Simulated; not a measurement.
**CH₅PSSi: one molecule under many settings**

How do the results and run time of CH₅PSSi respond when the settings are drawn wide?

The runs use an electronic-structure code, Gaussian basis; the settings change from run to run.

## (1) The relaxed structure

An earlier PBE0-D4 in a triple-zeta def2 set relaxation fixed the geometry.

9 atoms, charge 0, spin multiplicity 1.

Atoms are counted from 1 here; the program's logs count them from 0.

Bond lengths: P1–Si2 2.238 Å, P1–H5 1.421 Å, P1–H6 1.420 Å, Si2–C3 1.841 Å, Si2–S4 2.090 Å, Si2–H7 1.482 Å, C3–S4 1.864 Å, C3–H8 1.086 Å, C3–H9 1.086 Å. Angles: Si2–P1–H5 93.2°, Si2–P1–H6 92.5°, H5–P1–H6 93.7°, P1–Si2–C3 119.6°, P1–Si2–S4 123.3°, P1–Si2–H7 111.8°, C3–Si2–S4 56.2°, C3–Si2–H7 118.0°, S4–Si2–H7 117.6°, Si2–C3–S4 68.7°, Si2–C3–H8 119.9°, Si2–C3–H9 120.2°, S4–C3–H8 113.0°, S4–C3–H9 113.2°, H8–C3–H9 113.3°, Si2–S4–C3 55.1°.

Coordinates:

| atom | x (Å) | y (Å) | z (Å) |
| --- | --- | --- | --- |
| P1 | -1.6963 | 1.1033 | 0.5382 |
| Si2 | -0.2092 | -0.5538 | 0.3138 |
| C3 | 1.5535 | -0.1515 | -0.0309 |
| S4 | 0.7537 | -0.9965 | -1.4874 |
| H5 | -2.7318 | 0.3683 | -0.0998 |
| H6 | -1.2734 | 1.7297 | -0.6635 |
| H7 | -0.4985 | -1.6805 | 1.2314 |
| H8 | 1.8439 | 0.8737 | -0.2411 |
| H9 | 2.3464 | -0.7390 | 0.4220 |

## (2) rPW86-PBE/pcseg-2

Options: D3(BJ) with three-body dispersion.

Input file in.yaml:

```yaml
crystal:
  periodic: [false, false, false]
  atoms:
    - {symbol: P, position_ang: [-1.696334, 1.103291, 0.538196]}
    - {symbol: Si, position_ang: [-0.209219, -0.553835, 0.313838]}
    - {symbol: C, position_ang: [1.553523, -0.151496, -0.030862]}
    - {symbol: S, position_ang: [0.753686, -0.996510, -1.487423]}
    - {symbol: H, position_ang: [-2.731791, 0.368264, -0.099843]}
    - {symbol: H, position_ang: [-1.273370, 1.729693, -0.663462]}
    - {symbol: H, position_ang: [-0.498536, -1.680452, 1.231412]}
    - {symbol: H, position_ang: [1.843918, 0.873738, -0.241107]}
    - {symbol: H, position_ang: [2.346422, -0.738994, 0.421951]}
basis:
  gaussian: {orbitals: pcseg-2}
hamiltonian: {xc: {name: rPW86-PBE}, dispersion: d3bjatm}
output: {forces: true}
```

Launch:

```console
$ dft run in.yaml --threads 2 --pin off --events-out ev --progress --plain --max-ram 4352MiB
```

The log of the run:

```text
Functional definition: rPW86-PBE
  name "rPW86-PBE"
  cite "Murray, Lee & Langreth, J. Chem. Theory Comput. 5, 2754 (2009) doi:10.1021/ct900365q"
  cite "Perdew, Burke & Ernzerhof, Phys. Rev. Lett. 77, 3865 (1996) doi:10.1103/PhysRevLett.77.3865"
  parent pbe
  exchange = rpw86_x
  correlation = pbe_c
1192 factors; their error is unknown
mean field evaluation 1: about -29140.5210 eV, gradient 6.9e1 eV
mean field evaluation 2: about -29108.9391 eV, gradient 1.1e2 eV
mean field evaluation 4: about -29151.7128 eV, gradient 8.7e0 eV
mean field evaluation 8: about -29151.9218 eV, gradient 2.9e-1 eV
mean field evaluation 16: about -29151.8628 eV, gradient 5.6e-4 eV
mean field -29151.86275946 eV, -1071.3111965680 hartree, gradient 2.0e-5 eV, S^2 0.000000; 0 other end points of the search recorded, 0 dependent functions left out
the calculation of the forces begins
reference -29151.86288612 eV, -1071.3112012227 hartree; 28, 28 occupied and 174, 174 virtual orbitals, 1192 factors
Total energy: -29152.12317434 eV, -1071.3207666382 hartree
Atom 0 at    -1.696334     1.103291     0.538196 Å, force    -0.120735     0.224207     0.280302 eV/Å
Atom 1 at    -0.209219    -0.553835     0.313838 Å, force    -0.244288    -0.145567     0.252352 eV/Å
Atom 2 at     1.553523    -0.151496    -0.030862 Å, force     0.328195     0.196497     0.247257 eV/Å
Atom 3 at     0.753686    -0.996510    -1.487423 Å, force    -0.001107    -0.297215    -0.671910 eV/Å
Atom 4 at    -2.731791     0.368264    -0.099843 Å, force    -0.130951    -0.074570    -0.084101 eV/Å
Atom 5 at    -1.273370     1.729693    -0.663462 Å, force     0.039462     0.079710    -0.143978 eV/Å
Atom 6 at    -0.498536    -1.680452     1.231412 Å, force    -0.009997    -0.049692     0.068026 eV/Å
Atom 7 at     1.843918     0.873738    -0.241107 Å, force     0.053421     0.082156     0.005706 eV/Å
Atom 8 at     2.346422    -0.738994     0.421951 Å, force     0.086001    -0.015525     0.046345 eV/Å
Dipole moment:    -0.067788     0.128251     0.206085 e Å
```

Wall time 9.5 s (2 threads of Arm Neoverse V1, shared host).

Largest force 0.735 eV/Å, dipole 1.21 D.

## (3) BLYP/def2-TZVPP

Set apart from the defaults: coordinates scaled by 0.96, D3(BJ) with three-body dispersion.

Input file in.yaml:

```yaml
crystal:
  periodic: [false, false, false]
  atoms:
    - {symbol: P, position_ang: [-1.628480, 1.059160, 0.516668]}
    - {symbol: Si, position_ang: [-0.200850, -0.531681, 0.301284]}
    - {symbol: C, position_ang: [1.491383, -0.145436, -0.029628]}
    - {symbol: S, position_ang: [0.723539, -0.956650, -1.427926]}
    - {symbol: H, position_ang: [-2.622520, 0.353533, -0.095849]}
    - {symbol: H, position_ang: [-1.222435, 1.660505, -0.636923]}
    - {symbol: H, position_ang: [-0.478595, -1.613234, 1.182156]}
    - {symbol: H, position_ang: [1.770161, 0.838788, -0.231462]}
    - {symbol: H, position_ang: [2.252566, -0.709434, 0.405073]}
basis:
  gaussian: {orbitals: def2-TZVPP}
hamiltonian: {xc: {name: BLYP}, dispersion: d3bjatm}
output: {forces: true}
```

Same command.

The log of the run:

```text
Functional definition: BLYP
  name "BLYP"
  cite "Becke, Phys. Rev. A 38, 3098 (1988) doi:10.1103/PhysRevA.38.3098"
  cite "Lee, Yang & Parr, Phys. Rev. B 37, 785 (1988) doi:10.1103/PhysRevB.37.785"
  parameter beta = 0.0042
  parameter a = 0.04918
  parameter b = 0.132
  parameter c = 0.2533
  parameter d = 0.349
  exchange = b88_x(beta = beta)
  correlation = lyp_c(a = a, b = b, c = c, d = d)
1334 factors; their error is unknown
mean field evaluation 1: about -29108.1421 eV, gradient 7.2e1 eV
mean field evaluation 2: about -29075.2895 eV, gradient 1.2e2 eV
mean field evaluation 4: about -29120.0088 eV, gradient 9.3e0 eV
mean field evaluation 8: about -29120.2303 eV, gradient 2.7e-1 eV
mean field evaluation 16: about -29120.1939 eV, gradient 4.6e-4 eV
mean field -29120.19389066 eV, -1070.1473871055 hartree, gradient 2.3e-5 eV, S^2 0.000000; 0 other end points of the search recorded, 0 dependent functions left out
the calculation of the forces begins
reference -29120.19424872 eV, -1070.1474002640 hartree; 28, 28 occupied and 199, 199 virtual orbitals, 1334 factors
Total energy: -29120.79302808 eV, -1070.1694049993 hartree
Atom 0 at    -1.628480     1.059160     0.516668 Å, force    -0.451346     1.231414     1.947732 eV/Å
Atom 1 at    -0.200850    -0.531681     0.301284 Å, force    -1.506365    -0.284459     1.195923 eV/Å
Atom 2 at     1.491383    -0.145436    -0.029628 Å, force     0.816403     0.436780     0.499399 eV/Å
Atom 3 at     0.723539    -0.956650    -1.427926 Å, force     0.145231    -1.311571    -3.239384 eV/Å
Atom 4 at    -2.622520     0.353533    -0.095849 Å, force    -1.118123    -0.702936    -0.601867 eV/Å
Atom 5 at    -1.222435     1.660505    -0.636923 Å, force     0.417056     0.714957    -1.192133 eV/Å
Atom 6 at    -0.478595    -1.613234     1.182156 Å, force    -0.244301    -0.932324     0.809466 eV/Å
Atom 7 at     1.770161     0.838788    -0.231462 Å, force     0.562115     1.722464    -0.242700 eV/Å
Atom 8 at     2.252566    -0.709434     0.405073 Å, force     1.379331    -0.874323     0.823564 eV/Å
Dipole moment:    -0.039120     0.112460     0.161068 e Å
```

Run time: 4.5 s. Hardware: 2 threads of Arm Neoverse V1, shared host.

Largest force 3.498 eV/Å, dipole 0.96 D.

## (4) r2SCANh/def2-mTZVPP

Set apart from the defaults: charge -1, multiplicity 2, coordinates scaled by 1.12, a point charge of 1.00 e beside it.

Input file in.yaml:

```yaml
crystal:
  periodic: [false, false, false]
  atoms:
    - {symbol: P, position_ang: [-1.899894, 1.235686, 0.602780]}
    - {symbol: Si, position_ang: [-0.234325, -0.620295, 0.351498]}
    - {symbol: C, position_ang: [1.739946, -0.169675, -0.034566]}
    - {symbol: S, position_ang: [0.844128, -1.116091, -1.665914]}
    - {symbol: H, position_ang: [-3.059606, 0.412455, -0.111824]}
    - {symbol: H, position_ang: [-1.426174, 1.937256, -0.743077]}
    - {symbol: H, position_ang: [-0.558361, -1.882106, 1.379182]}
    - {symbol: H, position_ang: [2.065188, 0.978586, -0.270039]}
    - {symbol: H, position_ang: [2.627993, -0.827673, 0.472585]}
basis:
  gaussian: {orbitals: def2-mTZVPP, point_charges: [{charge: 1.00, position_ang: [7.048, 0.246, -0.281]}]}
total_charge: -1
magnetization: {spin_polarized: true, initial_magnetization: 1}
hamiltonian: {xc: {name: r2SCANh}}
output: {forces: true}
```

Same command.

The log of the run:

```text
Functional definition: r2SCANh
  name "r2SCANh"
  cite "Bursch, Neugebauer, Ehlert & Grimme, J. Chem. Phys. 156, 134105 (2022) doi:10.1063/5.0086040"
  cite "Furness, Kaplan, Ning, Perdew & Sun, J. Phys. Chem. Lett. 11, 8208 (2020) doi:10.1021/acs.jpclett.0c02405"
  cite "Furness, Kaplan, Ning, Perdew & Sun, J. Phys. Chem. Lett. 11, 9248 (2020) doi:10.1021/acs.jpclett.0c03077"
  parent r2scan
  parameter a = 0.1
  parameter k0 = 0.174
  parameter k1 = 0.065
  parameter a1 = 4.9479
  exchange = (1 - a)*r2scan_x(k0 = k0, k1 = k1, a1 = a1) + a*exact_x
  correlation = r2scan_c
1164 factors; integrals over basis functions are off by at most 1.3e-3 eV
mean field evaluation 1: about -29114.3977 eV, gradient 2.3e1 eV
mean field evaluation 2: about -29097.1871 eV, gradient 5.4e1 eV
mean field evaluation 4: about -29117.6957 eV, gradient 6.3e0 eV
mean field evaluation 8: about -29118.0416 eV, gradient 6.0e-1 eV
mean field evaluation 16: about -29118.0503 eV, gradient 1.5e-2 eV
mean field evaluation 32: about -29116.3468 eV, gradient 8.1e0 eV
mean field -29118.05026587 eV, -1070.0686103474 hartree, gradient 2.7e-5 eV, S^2 0.761644; 4 other end points of the search recorded, 0 dependent functions left out
the calculation of the forces begins
reference -29118.05027815 eV, -1070.0686107987 hartree; 29, 28 occupied and 96, 97 virtual orbitals, 1164 factors
Total energy: -29118.05027815 eV, -1070.0686107987 hartree
Atom 0 at    -1.899894     1.235686     0.602780 Å, force    -1.027678     0.388116    -2.159009 eV/Å
Atom 1 at    -0.234325    -0.620295     0.351498 Å, force     0.394419    -0.652806    -0.984087 eV/Å
Atom 2 at     1.739946    -0.169675    -0.034566 Å, force     0.027521    -0.134593    -0.130410 eV/Å
Atom 3 at     0.844128    -1.116091    -1.665914 Å, force     1.757176     0.841413     1.537260 eV/Å
Atom 4 at    -3.059606     0.412455    -0.111824 Å, force     1.933655     1.074438     0.987962 eV/Å
Atom 5 at    -1.426174     1.937256    -0.743077 Å, force    -0.591601    -1.284630     1.922318 eV/Å
Atom 6 at    -0.558361    -1.882106     1.379182 Å, force     0.742935     1.149816    -0.325952 eV/Å
Atom 7 at     2.065188     0.978586    -0.270039 Å, force    -0.837803    -2.928857     0.510894 eV/Å
Atom 8 at     2.627993    -0.827673     0.472585 Å, force    -2.090991     1.593172    -1.327042 eV/Å
Dipole moment:    -0.225878     0.117229     0.222193 e Å
```

Run time: 21 s. Hardware: 2 threads of Arm Neoverse V1, shared host.

Largest force 3.089 eV/Å, ⟨S²⟩ 0.762.

## (5) SVWN5/aug-cc-pVDZ

Options: charge -1, multiplicity 2, restricted open-shell orbitals, coordinates scaled by 1.05.

Input file in.yaml:

```yaml
crystal:
  periodic: [false, false, false]
  atoms:
    - {symbol: P, position_ang: [-1.781150, 1.158456, 0.565106]}
    - {symbol: Si, position_ang: [-0.219680, -0.581526, 0.329530]}
    - {symbol: C, position_ang: [1.631200, -0.159071, -0.032405]}
    - {symbol: S, position_ang: [0.791370, -1.046335, -1.561794]}
    - {symbol: H, position_ang: [-2.868381, 0.386677, -0.104835]}
    - {symbol: H, position_ang: [-1.337038, 1.816178, -0.696635]}
    - {symbol: H, position_ang: [-0.523463, -1.764474, 1.292983]}
    - {symbol: H, position_ang: [1.936113, 0.917425, -0.253162]}
    - {symbol: H, position_ang: [2.463744, -0.775944, 0.443049]}
basis:
  gaussian: {orbitals: aug-cc-pVDZ}
total_charge: -1
magnetization: {spin_polarized: false, initial_magnetization: 1}
hamiltonian: {xc: {name: SVWN5}}
output: {forces: true}
```

Launched as before.

The log of the run:

```text
Functional definition: SVWN5
  name "SVWN5"
  cite "Dirac, Proc. Camb. Phil. Soc. 26, 376 (1930) doi:10.1017/S0305004100016108"
  cite "Slater, Phys. Rev. 81, 385 (1951) doi:10.1103/PhysRev.81.385"
  cite "Vosko, Wilk & Nusair, Can. J. Phys. 58, 1200 (1980) doi:10.1139/p80-159"
  exchange = slater_x
  correlation = vwn5_c
1539 factors; their error is unknown
mean field evaluation 1: about -29000.4795 eV, gradient 4.7e1 eV
mean field evaluation 2: about -28977.1601 eV, gradient 9.1e1 eV
mean field evaluation 4: about -29005.6040 eV, gradient 1.5e1 eV
mean field evaluation 8: about -29006.4963 eV, gradient 5.8e0 eV
mean field evaluation 16: about -29006.7227 eV, gradient 4.0e-1 eV
mean field evaluation 32: about -29006.6723 eV, gradient 5.3e-5 eV
mean field evaluation 64: about -29006.6740 eV, gradient 5.8e-4 eV
mean field evaluation 96: about -29006.6295 eV, gradient 9.9e-1 eV
mean field evaluation 128: about -29006.5786 eV, gradient 1.7e0 eV
mean field evaluation 160: about -29006.6712 eV, gradient 4.5e-2 eV
mean field -29006.67396162 eV, -1065.9756066598 hartree, gradient 2.5e-6 eV, S^2 0.750000; 22 other end points of the search recorded, 0 dependent functions left out
the calculation of the forces begins
reference -29006.67400490 eV, -1065.9756082503 hartree; 29, 28 occupied and 120, 121 virtual orbitals, 1539 factors
Total energy: -29006.67400490 eV, -1065.9756082503 hartree
Atom 0 at    -1.781150     1.158456     0.565106 Å, force     0.138467    -0.036520    -0.391257 eV/Å
Atom 1 at    -0.219680    -0.581526     0.329530 Å, force     0.105683     0.127700     0.053546 eV/Å
Atom 2 at     1.631200    -0.159071    -0.032405 Å, force    -0.487716    -0.230299    -0.230659 eV/Å
Atom 3 at     0.791370    -1.046335    -1.561794 Å, force     0.792603     0.322997     0.293349 eV/Å
Atom 4 at    -2.868381     0.386677    -0.104835 Å, force     0.392432     0.137552     0.176515 eV/Å
Atom 5 at    -1.337038     1.816178    -0.696635 Å, force    -0.055720    -0.369577     0.430393 eV/Å
Atom 6 at    -0.523463    -1.764474     1.292983 Å, force     0.247364     0.453949    -0.135285 eV/Å
Atom 7 at     1.936113     0.917425    -0.253162 Å, force    -0.346321    -0.900164     0.185909 eV/Å
Atom 8 at     2.463744    -0.775944     0.443049 Å, force    -0.786791     0.494363    -0.382513 eV/Å
Dipole moment:    -0.340234     0.193489    -0.792880 e Å
```

It took 32 s on 2 threads of Arm Neoverse V1, shared host; peak memory 0.49 GiB.

Largest force 1.005 eV/Å.

## (6) wB97X/aug-cc-pVDZ

Set apart from the defaults: high accuracy.

Input file in.yaml:

```yaml
crystal:
  periodic: [false, false, false]
  atoms:
    - {symbol: P, position_ang: [-1.696334, 1.103291, 0.538196]}
    - {symbol: Si, position_ang: [-0.209219, -0.553835, 0.313838]}
    - {symbol: C, position_ang: [1.553523, -0.151496, -0.030862]}
    - {symbol: S, position_ang: [0.753686, -0.996510, -1.487423]}
    - {symbol: H, position_ang: [-2.731791, 0.368264, -0.099843]}
    - {symbol: H, position_ang: [-1.273370, 1.729693, -0.663462]}
    - {symbol: H, position_ang: [-0.498536, -1.680452, 1.231412]}
    - {symbol: H, position_ang: [1.843918, 0.873738, -0.241107]}
    - {symbol: H, position_ang: [2.346422, -0.738994, 0.421951]}
basis:
  gaussian: {orbitals: aug-cc-pVDZ}
hamiltonian: {xc: {name: wB97X}}
accuracy: high
output: {forces: true}
```

Launched as before.

The log of the run:

```text
Functional definition: wB97X
  name "wB97X"
  cite "Chai & Head-Gordon, J. Chem. Phys. 128, 084106 (2008) doi:10.1063/1.2834918"
  cite "Becke, J. Chem. Phys. 107, 8554 (1997) doi:10.1063/1.475007"
  parameter omega = 0.3/bohr
  parameter cx = 0.157706
  parameter cx1 = 0.726479
  parameter cx2 = 1.04760
  parameter cx3 = -5.70635
  parameter cx4 = 13.2794
  parameter css1 = -4.33879
  parameter css2 = 18.2308
  parameter css3 = -31.7430
  parameter css4 = 17.2901
  parameter cos1 = 2.37031
  parameter cos2 = -11.3995
  parameter cos3 = 6.58405
  parameter cos4 = -3.78132
  # The coefficients of nought are those of the uniform gas.
  exchange = spin_sum(e_x_unif_sr(omega)*poly(b97_u_x, 1 - cx, cx1, cx2, cx3, cx4)) + cx*exact_x_sr(omega)
      + exact_x_lr(omega)
  correlation = spin_sum(e_c_pw_same_spin*poly(b97_u_same, 1, css1, css2, css3, css4))
      + integral(e_c_pw_opposite_spin*poly(b97_u_opposite, 1, cos1, cos2, cos3, cos4))
2987 factors; integrals over basis functions are off by at most 3.6e-9 eV
661 factors; integrals over basis functions are off by at most 2.1e-9 eV
mean field evaluation 1: about -29117.1125 eV, gradient 3.2e1 eV
mean field evaluation 2: about -29118.0401 eV, gradient 2.6e1 eV
mean field evaluation 4: about -29119.7954 eV, gradient 1.0e0 eV
mean field evaluation 8: about -29119.8885 eV, gradient 5.1e-2 eV
mean field evaluation 16: about -29119.8885 eV, gradient 2.1e-5 eV
mean field -29119.88847291 eV, -1070.1361632102 hartree, gradient 5.5e-8 eV, S^2 0.000000; 0 other end points of the search recorded, 0 dependent functions left out
the calculation of the forces begins
reference -29119.88846460 eV, -1070.1361629047 hartree; 28, 28 occupied and 121, 121 virtual orbitals, 2987 factors
Total energy: -29119.88846460 eV, -1070.1361629047 hartree
Atom 0 at    -1.696334     1.103291     0.538196 Å, force     0.014138     0.046671     0.121890 eV/Å
Atom 1 at    -0.209219    -0.553835     0.313838 Å, force    -0.301101     0.041582     0.447391 eV/Å
Atom 2 at     1.553523    -0.151496    -0.030862 Å, force     0.132780     0.051958     0.036224 eV/Å
Atom 3 at     0.753686    -0.996510    -1.487423 Å, force     0.092360    -0.163960    -0.517256 eV/Å
Atom 4 at    -2.731791     0.368264    -0.099843 Å, force    -0.165224    -0.073618    -0.051752 eV/Å
Atom 5 at    -1.273370     1.729693    -0.663462 Å, force     0.041211     0.129693    -0.133504 eV/Å
Atom 6 at    -0.498536    -1.680452     1.231412 Å, force    -0.023910    -0.115130     0.050208 eV/Å
Atom 7 at     1.843918     0.873738    -0.241107 Å, force     0.053242     0.209426    -0.044444 eV/Å
Atom 8 at     2.346422    -0.738994     0.421951 Å, force     0.156504    -0.126622     0.091244 eV/Å
Dipole moment:    -0.078942     0.118592     0.223313 e Å
```

Run time: 53 s. Hardware: 2 threads of Arm Neoverse V1, shared host; peak memory 1.1 GiB.

Largest force 0.550 eV/Å, dipole 1.27 D.

## (7) HSE06/ANO-RCC-VTZP

Set apart from the defaults: charge +1, multiplicity 2, a grid of angular degree 47, relativity set to none, the search for lower states set to off.

in.yaml: that of step 6 with these lines changed.

```diff
@@ -13,5 +13,7 @@
 basis:
-  gaussian: {orbitals: aug-cc-pVDZ}
-hamiltonian: {xc: {name: wB97X}}
-accuracy: high
+  gaussian: {orbitals: ANO-RCC-VTZP, final_grid: {core_spheres: 20, valence_spheres: 16, degree: 47}}
+total_charge: 1
+magnetization: {spin_polarized: true, initial_magnetization: 1}
+hamiltonian: {xc: {name: HSE06}, pseudopotentials: {relativity: none}}
+scf: {lower_state_search: off}
 output: {forces: true}
```

The command is unchanged.

The log of the run:

```text
Functional definition: HSE06
  name "HSE06"
  cite "Heyd, Scuseria & Ernzerhof, J. Chem. Phys. 118, 8207 (2003) doi:10.1063/1.1564060"
  cite "Krukau, Vydrov, Izmaylov & Scuseria, J. Chem. Phys. 125, 224106 (2006) doi:10.1063/1.2404663"
  cite "Heyd & Scuseria, J. Chem. Phys. 120, 7274 (2004) doi:10.1063/1.1668634"
  cite "Ernzerhof & Perdew, J. Chem. Phys. 109, 3313 (1998) doi:10.1063/1.476928"
  cite "Perdew, Burke & Ernzerhof, Phys. Rev. Lett. 77, 3865 (1996) doi:10.1103/PhysRevLett.77.3865"
  parent pbe
  parameter a = 0.25
  parameter omega = 0.11/bohr
  # The whole range is PBE's own exchange, as in plane waves. The composition of these papers is wPBEh.
  exchange = pbe_x - a*pbe_x_sr(omega) + a*exact_x_sr(omega)
  correlation = pbe_c
these checks for a lower state are left out or cut short: stability, starts, cluster_reference, orbital_swaps, neighbouring_geometries, increment
1587 factors; their error is unknown
123 factors; integrals over basis functions are off by at most 2.1e-6 eV
mean field evaluation 1: about -29072.3481 eV, gradient 4.9e1 eV
mean field evaluation 2: about -29042.7244 eV, gradient 7.6e1 eV
mean field evaluation 4: about -29083.7218 eV, gradient 9.5e0 eV
mean field evaluation 8: about -29084.4913 eV, gradient 7.5e-1 eV
mean field evaluation 16: about -29084.7175 eV, gradient 6.5e-3 eV
mean field -29084.71751101 eV, -1068.8436542000 hartree, gradient 8.9e-6 eV, S^2 0.760126; 0 other end points of the search recorded, 0 dependent functions left out
the calculation of the forces begins
reference -29084.71756075 eV, -1068.8436560278 hartree; 28, 27 occupied and 174, 175 virtual orbitals, 1587 factors
WARN: the results are in doubt because the basis set is contracted for relativity, which is off
Total energy: -29084.71756075 eV, -1068.8436560278 hartree
Atom 0 at    -1.696334     1.103291     0.538196 Å, force     0.121532    -0.209326    -0.607528 eV/Å
Atom 1 at    -0.209219    -0.553835     0.313838 Å, force    -0.461805     0.163707     1.826755 eV/Å
Atom 2 at     1.553523    -0.151496    -0.030862 Å, force    -0.475568     0.045007    -0.006228 eV/Å
Atom 3 at     0.753686    -0.996510    -1.487423 Å, force     0.662839     0.044285    -0.711813 eV/Å
Atom 4 at    -2.731791     0.368264    -0.099843 Å, force    -0.122988     0.062209     0.112259 eV/Å
Atom 5 at    -1.273370     1.729693    -0.663462 Å, force    -0.058213     0.227081     0.034335 eV/Å
Atom 6 at    -0.498536    -1.680452     1.231412 Å, force     0.075622    -0.130259    -0.266992 eV/Å
Atom 7 at     1.843918     0.873738    -0.241107 Å, force     0.142941    -0.026666    -0.231118 eV/Å
Atom 8 at     2.346422    -0.738994     0.421951 Å, force     0.115641    -0.176038    -0.149670 eV/Å
Dipole moment:     0.086691    -0.016015     0.000402 e Å
In doubt: the basis set is contracted for relativity, which is off
Checks for a lower state left out: stability, starts, cluster_reference, orbital_swaps, neighbouring_geometries, increment
```

Wall time 27 s (2 threads of Arm Neoverse V1, shared host); peak memory 0.87 GiB.

Largest force 1.891 eV/Å, ⟨S²⟩ 0.760. The log holds a warning on this run.

(Part 1 of 2 ends here.)
